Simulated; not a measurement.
# F₂H₂HfOSe: inputs that go wrong

Aim: try 4 inputs for F₂H₂HfOSe as typed, read how each ends, and find what has to change.

The runs use an electronic-structure code, Gaussian basis; the settings change from run to run.

## Step 1: The geometry

The geometry comes from an earlier relaxation with PBE0-D4 in a triple-zeta def2 set; it is a stationary point, not always the lowest conformer. Hf takes a core potential in def2 sets; no spin-orbit term is included.

SMILES `[OH][Hf]([F])([F])[SeH]`, 7 atoms, charge 0, spin multiplicity 1.

Atoms are counted from 1 here; the program's logs count them from 0.

Bond lengths: O1–Hf2 1.898 Å, O1–H6 0.952 Å, Hf2–F3 1.901 Å, Hf2–F4 1.901 Å, Hf2–Se5 2.594 Å, Se5–H7 1.472 Å. Angles: Hf2–O1–H6 167.2°, O1–Hf2–F3 111.4°, O1–Hf2–F4 111.4°, O1–Hf2–Se5 107.9°, F3–Hf2–F4 106.7°, F3–Hf2–Se5 109.7°, F4–Hf2–Se5 109.7°, Hf2–Se5–H7 88.2°.

Geometry (Å):

```xyz
7
charge 0, multiplicity 1
O    -0.49080    0.50294    1.35263
Hf    0.18800   -0.62818   -0.01141
F     1.91089   -1.29698    0.43463
F    -0.93232   -2.14033   -0.28136
Se    0.32865    0.75587   -2.20121
H    -0.80788    0.89792    2.15911
H    -0.19654    1.90876   -1.45239
```

## Step 2: Try 1

Input file in.yaml:

```yaml
crystal:
  periodic: [false, false, false]
  atoms:
    - {symbol: O, position_ang: [-0.490804, 0.502941, 1.352634]}
    - {symbol: Hf, position_ang: [0.188000, -0.628185, -0.011414]}
    - {symbol: F, position_ang: [1.910893, -1.296977, 0.434631]}
    - {symbol: F, position_ang: [-0.932319, -2.140332, -0.281355]}
    - {symbol: Se, position_ang: [0.328651, 0.755873, -2.201215]}
    - {symbol: H, position_ang: [-0.807880, 0.897920, 2.159109]}
    - {symbol: H, position_ang: [-0.196540, 1.908760, -1.452389]}
basis:
  gaussian: {orbitals: def2-TZVP, fitting: {mean_field: cc-pVTZ-jkfit}}
hamiltonian: {xc: {name: B97M-V}, pseudopotentials: {relativity: none}}
```

On the command line:

```console
$ dft run in.yaml --threads 4 --pin off --events-out ev --progress --plain --max-ram 10444MiB
```

Output:

```text
Functional definition: B97M-V
  name "B97M-V"
  cite "Mardirossian & Head-Gordon, J. Chem. Phys. 142, 074111 (2015) doi:10.1063/1.4907719"
  cite "Becke, J. Chem. Phys. 107, 8554 (1997) doi:10.1063/1.475007"
  cite "Vydrov & Van Voorhis, J. Chem. Phys. 133, 244103 (2010) doi:10.1063/1.3521275"
  # Of w^i u^j: cxij and so on, Table III.
  parameter cx00 = 1.000
  parameter cx01 = 1.308
  parameter cx02 = 1.901
  parameter cx10 = 0.416
  parameter cx11 = 3.070
  parameter css00 = 1.000
  parameter css02 = -1.855
  parameter css10 = -5.668
  parameter css32 = -20.497
  parameter css42 = -20.364
  parameter cos00 = 1.000
  parameter cos01 = 1.573
  parameter cos03 = -6.298
  parameter cos10 = 2.535
  parameter cos32 = -6.427
  parameter b = 6.0
  parameter c = 0.01
  gx(w, u) = cx00 + cx01*u + cx02*u^2 + (cx10 + cx11*u)*w
  gss(w, u) = css00 + css02*u^2 + css10*w + (css32*w^3 + css42*w^4)*u^2
  gos(w, u) = cos00 + cos01*u + cos03*u^3 + cos10*w + cos32*w^3*u^2
  exchange = spin_sum(e_x_unif_s*gx(b97_w, b97_u_x))
  correlation = spin_sum(e_c_pw_mod_same_spin*gss(b97_w, b97_u_same))
      + integral(e_c_pw_mod_opposite_spin*gos(b97_w_opposite, b97_u_opposite)) + vv10(b, c)
Error: <dir> the basis set cc-pVTZ-JKFIT has no functions for Hf
```

It took 0.1 s on 4 threads of Arm Neoverse V1, shared host.

**Diagnosis.** Refused before any calculation. The fitting set named has no entry for an element of this molecule. Cure: leave the fitting key out, or name a set that covers all elements and suits the basis.

## Step 3: Try 2

Input file in.yaml:

```yaml
crystal:
  periodic: [false, false, false]
  atoms:
    - {symbol: O, position_ang: [-0.490804, 0.502941, 1.352634]}
    - {symbol: Hf, position_ang: [0.188000, -0.628185, -0.011414]}
    - {symbol: F, position_ang: [1.910893, -1.296977, 0.434631]}
    - {symbol: F, position_ang: [-0.932319, -2.140332, -0.281355]}
    - {symbol: Se, position_ang: [0.328651, 0.755873, -2.201215]}
    - {symbol: H, position_ang: [-0.807880, 0.897920, 2.159109]}
    - {symbol: H, position_ang: [-0.196540, 1.908760, -1.452389]}
basis:
  gaussian: {orbitals: def2-TZVP}
hamiltonian: {xc: {name: wB97M-V}, dispersion: rvv10}
scf: {lower_state_search: full}
```

Launched as before.

Output:

```text
Error: invalid value for `hamiltonian.dispersion`: this functional's text states its nonlocal part
```

It took 0.05 s on 4 threads of Arm Neoverse V1, shared host.

Diagnosis: Refused before any calculation. The dispersion term doesn't go with the functional. Fix: leave the dispersion key out, since this functional holds its own nonlocal correlation.

## Step 4: Try 3

Input file in.yaml:

```yaml
crystal:
  periodic: [false, false, false]
  atoms:
    - {symbol: O, position_ang: [-0.401546, 0.541054, 1.349733]}
    - {symbol: Hf, position_ang: [0.213638, -0.789288, -0.085513]}
    - {symbol: F, position_ang: [1.900363, -1.350481, 0.413686]}
    - {symbol: F, position_ang: [-0.980953, -2.267295, -0.262333]}
    - {symbol: Se, position_ang: [0.066645, 0.735874, -1.953046]}
    - {symbol: H, position_ang: [-0.655495, 0.861766, 1.883313]}
    - {symbol: H, position_ang: [-0.150836, 1.659419, -1.459964]}
basis:
  gaussian: {orbitals: def2-mTZVPP}
total_charge: 1
magnetization: {spin_polarized: true, initial_magnetization: 1}
hamiltonian: {xc: {name: wB97}}
relax: {f_tol: 0.001, max_steps: 3}
output: {forces: true}
```

Same command.

Output:

```text
Functional definition: wB97
  name "wB97"
  cite "Chai & Head-Gordon, J. Chem. Phys. 128, 084106 (2008) doi:10.1063/1.2834918"
  cite "Becke, J. Chem. Phys. 107, 8554 (1997) doi:10.1063/1.475007"
  parameter omega = 0.4/bohr
  parameter cx1 = 1.13116
  parameter cx2 = -2.74915
  parameter cx3 = 12.0900
  parameter cx4 = -5.71642
  parameter css1 = -2.55352
  parameter css2 = 11.8926
  parameter css3 = -26.9452
  parameter css4 = 17.0927
  parameter cos1 = 3.99051
  parameter cos2 = -17.0066
  parameter cos3 = 1.07292
  parameter cos4 = 8.88211
  # The coefficients of nought are those of the uniform gas.
  exchange = spin_sum(e_x_unif_sr(omega)*poly(b97_u_x, 1, cx1, cx2, cx3, cx4)) + exact_x_lr(omega)
  correlation = spin_sum(e_c_pw_same_spin*poly(b97_u_same, 1, css1, css2, css3, css4))
      + integral(e_c_pw_opposite_spin*poly(b97_u_opposite, 1, cos1, cos2, cos3, cos4))
1269 factors; their error is unknown
480 factors; integrals over basis functions are off by at most 1.3e-6 eV
mean field evaluation 1: about -74144.9320 eV, gradient 8.0e1 eV
mean field evaluation 2: about -74083.8710 eV, gradient 1.5e2 eV
mean field evaluation 4: about -74164.4868 eV, gradient 1.0e1 eV
mean field evaluation 8: about -74164.7942 eV, gradient 3.8e-1 eV
mean field evaluation 16: about -74164.7599 eV, gradient 4.9e-3 eV
mean field evaluation 32: about -74164.6756 eV, gradient 1.8e0 eV
mean field -74164.75987976 eV, -2725.5046549015 hartree, gradient 1.2e-5 eV, S^2 0.752532; 2 other end points of the search recorded, 0 dependent functions left out
the calculation of the forces begins
reference -74164.75986993 eV, -2725.5046545403 hartree; 37, 36 occupied and 117, 118 virtual orbitals, 1269 factors
relax step   1: F+E_penalty+E_count = -74164.75987976 eV  Δ(F+E_penalty+E_count) = +0.000e0 eV  max|allowed force component| = 3.990e1 eV/Å  Δτ_max = 0.0000 Å  (68 SCF iters, accepted)
these checks for a lower state are left out or cut short: starts, cluster_reference, orbital_swaps, neighbouring_geometries, increment
1269 factors; their error is unknown
480 factors; integrals over basis functions are off by at most 1.2e-6 eV
mean field -74173.86753019 eV, -2725.8393548813 hartree, gradient 3.2e-5 eV, S^2 0.752718; 0 other end points of the search recorded, 0 dependent functions left out
the calculation of the forces begins
reference -74173.86752109 eV, -2725.8393545469 hartree; 37, 36 occupied and 117, 118 virtual orbitals, 1269 factors
relax step   2: F+E_penalty+E_count = -74173.86753019 eV  Δ(F+E_penalty+E_count) = -9.108e0 eV  max|allowed force component| = 4.765e0 eV/Å  Δτ_max = 0.1946 Å  (70 SCF iters, accepted)
these checks for a lower state are left out or cut short: starts, cluster_reference, orbital_swaps, neighbouring_geometries, increment
1269 factors; their error is unknown
480 factors; integrals over basis functions are off by at most 1.3e-6 eV
mean field -74174.32411252 eV, -2725.8561339724 hartree, gradient 3.9e-5 eV, S^2 0.752954; 0 other end points of the search recorded, 0 dependent functions left out
the calculation of the forces begins
reference -74174.32410335 eV, -2725.8561336353 hartree; 37, 36 occupied and 117, 118 virtual orbitals, 1269 factors
relax step   3: F+E_penalty+E_count = -74174.32411252 eV  Δ(F+E_penalty+E_count) = -4.566e-1 eV  max|allowed force component| = 2.476e0 eV/Å  Δτ_max = 0.1911 Å  (74 SCF iters, accepted)
Error: geometry relaxation did not converge after 3 steps: max|allowed force component| = 2.48e0 eV/Å (threshold 1.0e-3). Raise `relax.max_steps` over both its present limit and 3, loosen `relax.f_tol`, or start from a geometry closer to equilibrium. Where this run's directory can be resumed (`checkpoint.write`), a resume goes on for up to `relax.max_steps` more
```

Wall time 61 s (4 threads of Arm Neoverse V1, shared host); peak memory 0.83 GiB.

Diagnosis: The run did not converge. The relaxation is allowed too few steps for its threshold. The start was also shaken off the relaxed geometry, so there is far to go. It also asks for charge 1 and multiplicity 2, another species or state than the molecule above. Its coordinates are also moved off the relaxed structure (shortest distance 0.67 Å, against 0.95 Å), and have to be restored too. To mend it, raise relax.max_steps, and set charge and spin to those of the species named.

## Step 5: Try 4

Input file in.yaml:

```yaml
crystal:
  periodic: [false, false, false]
  atoms:
    - {symbol: O, position_ang: [-1.079770, 1.106470, 2.975794]}
    - {symbol: Hf, position_ang: [0.413600, -1.382008, -0.025112]}
    - {symbol: F, position_ang: [4.203964, -2.853348, 0.956188]}
    - {symbol: F, position_ang: [-2.051101, -4.708730, -0.618980]}
    - {symbol: Se, position_ang: [0.723031, 1.662920, -4.842674]}
    - {symbol: H, position_ang: [-1.777335, 1.975424, 4.750039]}
    - {symbol: H, position_ang: [-0.432388, 4.199272, -3.195255]}
basis:
  gaussian: {orbitals: def2-SVP}
total_charge: 1
magnetization: {spin_polarized: true, initial_magnetization: 1}
hamiltonian: {xc: {name: CAM-B3LYP}}
scf: {lower_state_search: full}
```

Same command.

Output:

```text
Functional definition: CAM-B3LYP
  name "CAM-B3LYP"
  cite "Yanai, Tew & Handy, Chem. Phys. Lett. 393, 51 (2004) doi:10.1016/j.cplett.2004.06.011"
  cite "Iikura, Tsuneda, Yanai & Hirao, J. Chem. Phys. 115, 3540 (2001) doi:10.1063/1.1383587"
  cite "Becke, Phys. Rev. A 38, 3098 (1988) doi:10.1103/PhysRevA.38.3098"
  cite "Lee, Yang & Parr, Phys. Rev. B 37, 785 (1988) doi:10.1103/PhysRevB.37.785"
  cite "Vosko, Wilk & Nusair, Can. J. Phys. 58, 1200 (1980) doi:10.1139/p80-159"
  parameter alpha = 0.19
  parameter beta = 0.46
  parameter omega = 0.33/bohr
  parameter ac = 0.81
  # Exact exchange under (alpha + beta erf(omega r))/r, Becke's under what is left of 1/r.
  exchange = (1 - alpha - beta)*b88_x + beta*b88_x_sr(omega) + alpha*exact_x + beta*exact_x_lr(omega)
  correlation = (1 - ac)*vwn5_c + ac*lyp_c
1117 factors; integrals over basis functions are off by at most 8.4e-4 eV
293 factors; integrals over basis functions are off by at most 6.2e-5 eV
mean field evaluation 1: about -74056.5318 eV, gradient 9.5e1 eV
mean field evaluation 2: about -74056.5540 eV, gradient 9.5e1 eV
mean field evaluation 4: about -73975.2587 eV, gradient 8.6e1 eV
mean field evaluation 8: about -74112.8721 eV, gradient 2.4e1 eV
mean field evaluation 16: about -74126.4388 eV, gradient 4.2e-1 eV
mean field evaluation 32: about -74126.5576 eV, gradient 1.0e0 eV
mean field evaluation 64: about -74126.5935 eV, gradient 9.5e-2 eV
Error: SIGTERM received: run cancelled behind 84 evaluations of the mean field
```

Wall time 91 s (4 threads of Arm Neoverse V1, shared host).

Diagnosis: Time ran out. The geometry is stretched to more than twice its size. The shortest distance is 2.10 Å (O1–H6), against 0.95 Å in the relaxed molecule. It also asks for charge 1 and multiplicity 2, another species or state than the molecule above. To mend it, use the relaxed coordinates, and set charge and spin to those of the species named.

## Step 6: Summary

```csv
try,level,ended,cause,time
1,B97M-V/def2-TZVP,refused,the fitting set named has no entry for an element of this molecule,0.1 s
2,wB97M-V/def2-TZVP,refused,the dispersion term doesn't go with the functional,0.05 s
3,wB97/def2-mTZVPP,not converged,the relaxation is allowed too few steps for its threshold,61 s
4,CAM-B3LYP/def2-SVP,timeout,the geometry is stretched to more than twice its size,91 s
```

2 refused, 1 not converged, 1 timeout. A refusal costs next to no computing time.
